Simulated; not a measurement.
# GaN: scans of the energy surface

This session takes GaN and sets out to get the zone-centre phonons and trace the energy along mode 4.

The COD entry's cell or inner coordinates are ideal or old and differ from later refinements, so a difference from it is no clean test against experiment.

Computed with an electronic-structure code (DFT PBE, scalar-relativistic, plane waves, PAW, unless a step's input says otherwise).

### Step 1. The system as given

The structure is hexagonal, space group P6_3mc (No. 186). The conventional cell has a = 3.180 Å, b = 3.180 Å, c = 5.166 Å, α = 90.00°, β = 90.00°, γ = 120.00°. Around Ga (site symmetry 3m) lie 4 N at 1.94 to 1.95 Å. Around N (site symmetry 3m) lie 4 Ga at 1.94 to 1.95 Å.

Coordinates:

```
CELL_PARAMETERS angstrom
3.18000 0.00000 0.00000
-1.59000 2.75396 0.00000
0.00000 0.00000 5.16600
ATOMIC_POSITIONS crystal
Ga 0.33333 0.66667 0.00000
Ga 0.66667 0.33333 0.50000
N 0.33333 0.66667 0.37500
N 0.66667 0.33333 0.87500
```

The cell is taken as given, not relaxed at this level.

### Step 2. The reference cell

The reference gives a free energy of -8335.7964 eV, pressure 7.30 GPa, largest force 0.137 eV/Å and gap on the mesh 1.96 eV. It was computed beforehand with the settings of the runs below.

### Step 3. Harmonic modes of this cell

The input, input.yaml:

```yaml
crystal:
  lattice:
    - [3.1799996605, 0.0, 0.0]
    - [-1.5899998303, 2.75396049, 0.0]
    - [0.0, 0.0, 5.166]
  atoms:
    - { symbol: Ga, position: [0.3333333333, 0.6666666667, 0.0] }
    - { symbol: Ga, position: [0.6666666667, 0.3333333333, 0.5] }
    - { symbol: "N", position: [0.3333333333, 0.6666666667, 0.375] }
    - { symbol: "N", position: [0.6666666667, 0.3333333333, 0.875] }
basis:
  ecutwfc: 420
kpoints:
  mp_grid: { grid: [12, 12, 6] }
hamiltonian:
  xc: pbe
scf:
  occupations: { method: gaussian, width: 0.05 }
output:
  eigenvalues: true
phonons:
  method: fd
  supercell: [1, 1, 1]
  amplitude: 0.02
  eigenvectors: true
  dielectric: false
```

On the command line:

```console
$ dft run input.yaml --threads 2 --pin off --max-ram 5120MiB --backend cpu --events-out ev --progress --plain --runs-dir out
```

The log of the run (excerpt; [...] marks lines left out):

```text
Warning: RAYON_NUM_THREADS=2 ignored (pool sized by the plan → 2); use --threads N
[...]
Pseudopotentials: kind: paw
Pseudopotential: Ga, paw, valence charge 13, recommended cutoff 420 eV (normal), Ga.paw
Pseudopotential: N, paw, valence charge 5, recommended cutoff 420 eV (normal), N.paw
Functional definition: PBE
[...]
Crystal: 4 atoms, lattice volume = 45.242 Å³
Basis set: ecut = 420 eV, 881 PW (Γ), exchange–correlation on 48×48×72 points (8 copies of the dense FFT grid, shifted against one another)
Bands: 22, of which v1, the nominal top of the filled ones, is band 18 counted from 1 (17 counted from 0)
Symmetry: 12 space group operations
k-points: 76 of 864 (time reversal used)
[...]
SCF iter   1: F=—  HF=-8335.795645 eV  |F-HF|=—  |Δ(HF+E_count)|=         —  Δρ=8.50e-4  dr2=1.85e-4  ethr=1.77e-3  ⟨swp⟩=4.9  Hψ=6617  notcnv=0
[...]
Symmetry: 2 space group operations
[...]
SCF iter   6: F=-8335.791817 eV  HF=-8335.791817 eV  |F-HF|=2.73e-11  |Δ(HF+E_count)|=  2.46e-10  Δρ=4.15e-7  dr2=7.14e-11  ethr=1.00e-12  ⟨swp⟩=3.0  Hψ=22942  notcnv=0
[...]
SCF converged after 7 iterations
Free energy (F): -8335.796409 eV
[...]
E sigma→0 (E₀):  -8335.796409 eV
Fermi energy:    10.834452 eV
[...]
--- Forces (eV/Å), atoms counted from 1 ---
  atom   1  Ga     0.00000000     0.00000000    -0.13703231
  atom   2  Ga     0.00000000    -0.00000000    -0.13703231
  atom   3  N      0.00000000     0.00000000     0.13702759
  atom   4  N     -0.00000000    -0.00000000     0.13702759
[...]
--- Band table (eV; the first three rows and the last of 76) ---
  k-point 0: bands = ["-6.2153", "-5.2787", "-3.6527", "-3.6313", "-3.6313", "-3.5673", "-3.5673", "-3.3756", "-3.3756", "-3.2738", "-3.2738", "-2.0133", "2.7082", "8.7901", "8.7901", "9.7923", "9.8518", "9.8518", "11.8162", "14.1547", "19.1049", "19.7819"]
[...]
--- Phonons: 4 displaced members + reference (amplitude 0.02 Å, Σ member SCF iterations 31) ---
  symmetry images taken by strict's conditions (phonons.symmetry_images: auto; settled by no image being taken that strict refuses)
  ASR residual: 1.005e-2 → 0.000e0 eV/Å²; symmetrization residual: 1.007e-2 eV/Å²
  largest component of a force at the reference: 1.4e-1 eV/Å
  ASR residual per site (eV/Å²): 1.00e-2 1.00e-2 1.01e-2 1.01e-2
  Γ frequencies (cm⁻¹): 0.00 0.00 0.00 132.61 132.61 336.12 547.38 547.38 549.00 558.41 558.41 701.95
  density of states and harmonic sums: on the 22×22×12 q-mesh, interpolated from the force constants of a 1×1×1 supercell (no non-analytic term)
  largest difference from the sums on the solved wave vectors: F 3.13e-1 eV, S 5.72e-4 and C_V 2.58e-4 eV/K
[...]
```

Wall time 38 s (2 threads of Arm Neoverse V2, shared host); peak memory 0.54 GiB.

Wavenumbers in cm⁻¹, from the file of eigenvectors (i: imaginary; no LO–TO term): 1: 0, 2: 0, 3: 0, 4: 133, 5: 133, 6: 336, 7: 547, 8: 547, 9: 549, 10: 558, 11: 558, 12: 702. Three modes near zero are the rigid translations.

### Step 4. Setting up freezing in a mode

Mode 4 of the phonon run on this cell, counted from the lowest, is frozen in: each atom moves by x times its row below, so x is the largest displacement.

```
atom      ux      uy     uz
 Ga1   0.707   0.707  0.000
 Ga2  -0.707  -0.707  0.000
  N3  -0.589  -0.589  0.000
  N4   0.589   0.589  0.000
```

### Step 5. At x = -0.120 Å

The input, input.yaml:

```yaml
crystal:
  lattice:
    - [3.1799996605, 0.0, 0.0]
    - [-1.5899998303, 2.75396049, 0.0]
    - [0.0, 0.0, 5.166]
  atoms:
    - { symbol: Ga, position: [0.2912444582, 0.6358554716, 0.0] }
    - { symbol: Ga, position: [0.7087555418, 0.3641445284, 0.5] }
    - { symbol: "N", position: [0.3683686587, 0.6923143049, 0.375] }
    - { symbol: "N", position: [0.6316313413, 0.3076856951, 0.875] }
basis:
  ecutwfc: 420
kpoints:
  mp_grid: { grid: [12, 12, 6] }
hamiltonian:
  xc: pbe
scf:
  occupations: { method: gaussian, width: 0.05 }
output:
  forces: true
  stress: true
  eigenvalues: true
```

On the command line:

```console
$ dft run input.yaml --threads 2 --pin off --max-ram 5120MiB --backend cpu --events-out ev --progress --plain --runs-dir out
```

The log of the run (excerpt; [...] marks lines left out):

```text
Warning: RAYON_NUM_THREADS=2 ignored (pool sized by the plan → 2); use --threads N
[...]
[... 4 set-up lines as earlier in the session ...]
[...]
Crystal: 4 atoms, lattice volume = 45.242 Å³
Basis set: ecut = 420 eV, 881 PW (Γ), exchange–correlation on 48×48×72 points (8 copies of the dense FFT grid, shifted against one another)
Bands: 22, of which v1, the nominal top of the filled ones, is band 18 counted from 1 (17 counted from 0)
[... 1 set-up line as earlier in the session ...]
Space group: P21 (ITA 4), of the structure as read, at distance tolerance 3.6e-5 Å
k-points: 296 of 864 (time reversal used)
[...]
SCF iter   1: F=—  HF=-8335.719397 eV  |F-HF|=—  |Δ(HF+E_count)|=         —  Δρ=9.94e-4  dr2=2.27e-4  ethr=1.77e-3  ⟨swp⟩=5.1  Hψ=26068  notcnv=0
[...]
SCF iter   6: F=-8335.720083 eV  HF=-8335.720083 eV  |F-HF|=3.20e-9  |Δ(HF+E_count)|=   2.44e-7  Δρ=4.99e-6  dr2=1.02e-8  ethr=2.78e-10  ⟨swp⟩=5.0  Hψ=27680  notcnv=0
[...]
SCF converged after 6 iterations
Free energy (F): -8335.720083 eV
[...]
E sigma→0 (E₀):  -8335.720083 eV
Fermi energy:    10.853322 eV
[...]
--- Forces (eV/Å), atoms counted from 1 ---
  atom   1  Ga     0.43130026     0.38545598    -0.04121550
  atom   2  Ga    -0.43130026    -0.38545598    -0.04121550
  atom   3  N     -0.04824026    -0.07104519     0.04120720
  atom   4  N      0.04824026     0.07104519     0.04120720
[...]
--- Stress (GPa, compression-positive) ---
        6.427709      -0.239296       0.000000
       -0.239296       6.174731       0.000000
        0.000000       0.000000       8.039208
  P = ⅓ Tr σ = 6.8805 GPa (68.805 kbar)
--- Band table (eV; the first three rows and the last of 296) ---
[... band rows left out ...]
[...]
```

It took 9.3 s on 2 threads of Arm Neoverse V2, shared host; peak memory 0.54 GiB.

### Step 6. x = 0.090 Å

The input, input.yaml:

```yaml
crystal:
  lattice:
    - [3.1799996605, 0.0, 0.0]
    - [-1.5899998303, 2.75396049, 0.0]
    - [0.0, 0.0, 5.166]
  atoms:
    - { symbol: Ga, position: [0.3648999897, 0.6897750629, 0.0] }
    - { symbol: Ga, position: [0.6351000103, 0.3102249371, 0.5] }
    - { symbol: "N", position: [0.3070568393, 0.647430938, 0.375] }
    - { symbol: "N", position: [0.6929431607, 0.352569062, 0.875] }
basis:
  ecutwfc: 420
kpoints:
  mp_grid: { grid: [12, 12, 6] }
hamiltonian:
  xc: pbe
scf:
  occupations: { method: gaussian, width: 0.05 }
output:
  forces: true
  stress: true
  eigenvalues: true
```

On the command line:

```console
$ dft run input.yaml --threads 2 --pin off --max-ram 5120MiB --backend cpu --events-out ev --progress --plain --runs-dir out
```

The log of the run (excerpt; [...] marks lines left out):

```text
[...]
SCF converged after 6 iterations
Free energy (F): -8335.755152 eV
[...]
E sigma→0 (E₀):  -8335.755152 eV
Fermi energy:    10.846751 eV
[...]
--- Forces (eV/Å), atoms counted from 1 ---
  atom   1  Ga    -0.26260497    -0.28847560    -0.08138971
  atom   2  Ga     0.26260497     0.28847560    -0.08138971
  atom   3  N      0.06398679     0.05125670     0.08138038
  atom   4  N     -0.06398679    -0.05125670     0.08138038
[...]
--- Stress (GPa, compression-positive) ---
        6.333300      -0.304863       0.000000
       -0.304863       6.534174       0.000000
        0.000000       0.000000       8.299843
  P = ⅓ Tr σ = 7.0558 GPa (70.558 kbar)
--- Band table (eV; the first three rows and the last of 296) ---
  k-point 0: bands = ["-6.2114", "-5.2661", "-3.6687", "-3.6492", "-3.6255", "-3.5765", "-3.5619", "-3.4055", "-3.3630", "-3.3013", "-3.2684", "-2.0322", "2.7296", "8.7697", "8.8429", "9.7748", "9.8140", "9.9045", "11.7890", "14.1596", "18.8595", "19.6191"]
[...]
```

Wall time 9.3 s (2 threads of Arm Neoverse V2, shared host); peak memory 0.54 GiB.

### Step 7. Point x = -0.060 Å

The input, input.yaml:

```yaml
crystal:
  lattice:
    - [3.1799996605, 0.0, 0.0]
    - [-1.5899998303, 2.75396049, 0.0]
    - [0.0, 0.0, 5.166]
  atoms:
    - { symbol: Ga, position: [0.3122888958, 0.6512610692, 0.0] }
    - { symbol: Ga, position: [0.6877111042, 0.3487389308, 0.5] }
    - { symbol: "N", position: [0.350850996, 0.6794904858, 0.375] }
    - { symbol: "N", position: [0.649149004, 0.3205095142, 0.875] }
basis:
  ecutwfc: 420
kpoints:
  mp_grid: { grid: [12, 12, 6] }
hamiltonian:
  xc: pbe
scf:
  occupations: { method: gaussian, width: 0.05 }
output:
  forces: true
  stress: true
  eigenvalues: true
```

On the command line:

```console
$ dft run input.yaml --threads 2 --pin off --max-ram 5120MiB --backend cpu --events-out ev --progress --plain --runs-dir out
```

The log of the run (excerpt; [...] marks lines left out):

```text
Warning: RAYON_NUM_THREADS=2 ignored (pool sized by the plan → 2); use --threads N
[...]
[... 4 set-up lines as earlier in the session ...]
[...]
Crystal: 4 atoms, lattice volume = 45.242 Å³
Basis set: ecut = 420 eV, 881 PW (Γ), exchange–correlation on 48×48×72 points (8 copies of the dense FFT grid, shifted against one another)
Bands: 22, of which v1, the nominal top of the filled ones, is band 18 counted from 1 (17 counted from 0)
[... 2 set-up lines as earlier in the session ...]
k-points: 296 of 864 (time reversal used)
[...]
SCF iter   1: F=—  HF=-8335.776906 eV  |F-HF|=—  |Δ(HF+E_count)|=         —  Δρ=8.93e-4  dr2=1.96e-4  ethr=1.77e-3  ⟨swp⟩=5.0  Hψ=25913  notcnv=0
[...]
SCF iter   6: F=-8335.777649 eV  HF=-8335.777649 eV  |F-HF|=3.38e-9  |Δ(HF+E_count)|=   2.44e-7  Δρ=4.65e-6  dr2=8.86e-9  ethr=2.78e-10  ⟨swp⟩=2.1  Hψ=24268  notcnv=0
[...]
SCF converged after 6 iterations
Free energy (F): -8335.777649 eV
[...]
E sigma→0 (E₀):  -8335.777649 eV
Fermi energy:    10.850737 eV
[...]
--- Forces (eV/Å), atoms counted from 1 ---
  atom   1  Ga     0.20335070     0.19181604    -0.11202070
  atom   2  Ga    -0.20335070    -0.19181604    -0.11202070
  atom   3  N     -0.02746420    -0.03308722     0.11201179
  atom   4  N      0.02746420     0.03308722     0.11201179
[...]
--- Stress (GPa, compression-positive) ---
        6.583295      -0.018772       0.000000
       -0.018772       6.440218       0.000000
        0.000000       0.000000       8.544872
  P = ⅓ Tr σ = 7.1895 GPa (71.895 kbar)
--- Band table (eV; the first three rows and the last of 296) ---
[... band rows left out ...]
[...]
```

Run time: 9.2 s. Hardware: 2 threads of Arm Neoverse V2, shared host; peak memory 0.54 GiB.

### Step 8. x = 0.030 Å

The input, input.yaml:

```yaml
crystal:
  lattice:
    - [3.1799996605, 0.0, 0.0]
    - [-1.5899998303, 2.75396049, 0.0]
    - [0.0, 0.0, 5.166]
  atoms:
    - { symbol: Ga, position: [0.3438555521, 0.6743694654, 0.0] }
    - { symbol: Ga, position: [0.6561444479, 0.3256305346, 0.5] }
    - { symbol: "N", position: [0.324574502, 0.6602547571, 0.375] }
    - { symbol: "N", position: [0.675425498, 0.3397452429, 0.875] }
basis:
  ecutwfc: 420
kpoints:
  mp_grid: { grid: [12, 12, 6] }
hamiltonian:
  xc: pbe
scf:
  occupations: { method: gaussian, width: 0.05 }
output:
  forces: true
  stress: true
  eigenvalues: true
```

On the command line:

```console
$ dft run input.yaml --threads 2 --pin off --max-ram 5120MiB --backend cpu --events-out ev --progress --plain --runs-dir out
```

The log of the run (excerpt; [...] marks lines left out):

```text
[...]
SCF converged after 6 iterations
Free energy (F): -8335.791801 eV
[...]
E sigma→0 (E₀):  -8335.791801 eV
Fermi energy:    10.843333 eV
[...]
--- Forces (eV/Å), atoms counted from 1 ---
  atom   1  Ga    -0.09288274    -0.09577116    -0.13070013
  atom   2  Ga     0.09288274     0.09577116    -0.13070013
  atom   3  N      0.01761454     0.01621373     0.13069107
  atom   4  N     -0.01761454    -0.01621373     0.13069107
[...]
--- Stress (GPa, compression-positive) ---
        6.525422      -0.059367       0.000000
       -0.059367       6.599172       0.000000
        0.000000       0.000000       8.686108
  P = ⅓ Tr σ = 7.2702 GPa (72.702 kbar)
--- Band table (eV; the first three rows and the last of 296) ---
  k-point 0: bands = ["-6.2149", "-5.2774", "-3.6546", "-3.6359", "-3.6282", "-3.5706", "-3.5645", "-3.3838", "-3.3694", "-3.2807", "-3.2696", "-2.0155", "2.7106", "8.7798", "8.8039", "9.7946", "9.8272", "9.8736", "11.8131", "14.1552", "19.0746", "19.6825"]
[...]
```

Run time: 9.2 s. Hardware: 2 threads of Arm Neoverse V2, shared host; peak memory 0.54 GiB.

[end of part 1 of 2]
